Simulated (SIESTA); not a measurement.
ZrB:

```
CELL_PARAMETERS angstrom
0.00000 2.32500 2.32500
2.32500 0.00000 2.32500
2.32500 2.32500 0.00000
ATOMIC_POSITIONS crystal
Zr 0.00000 0.00000 0.00000
B 0.50000 0.50000 0.50000
```

Base run:

* Program: SIESTA 5.4.2
* Functional: PBEsol
* Potentials or basis: PseudoDojo 0.4 standard (PBEsol files)
* Basis: DZP (energy shift 0.003 Ry; two zetas on semicore shells)
* Grid cutoff: 800 Ry
* Energy shift: 0.003 Ry
* k mesh: 8 × 8 × 8
* Occupations: fermi-dirac, width 0.05 eV
* Spin: no spin polarisation
* Hubbard terms: Zr d U = 2 eV

Its results: band gap on the k mesh none (metal or under the smearing width); pressure 35.6 GPa.

Question: The run is repeated on the same cell with these changes: hubbard terms from Zr d U = 2 eV to none. What comes out?

Answer: Band gap on the k mesh none (metal or under the smearing width); pressure 30.8 GPa.

Caveats: the pressure on the cell as given is tens of GPa; the basis of atomic orbitals isn't converged, which shifts pressures, moduli and gaps; U without spin polarisation on a metal has little footing (some runs); the U is typed as a test and isn't derived for this compound (some runs).

Of two timed runs behind this (inputs of 2 atoms), the shorter took 66 s of wall time and the longer 2.6 min, on one thread of Intel Xeon 6975P-C (Granite Rapids). Launch command of the longer: `siesta < ZrB.fdf > ZrB.out 2>&1`. The hosts were shared with other jobs, which can slow a run.
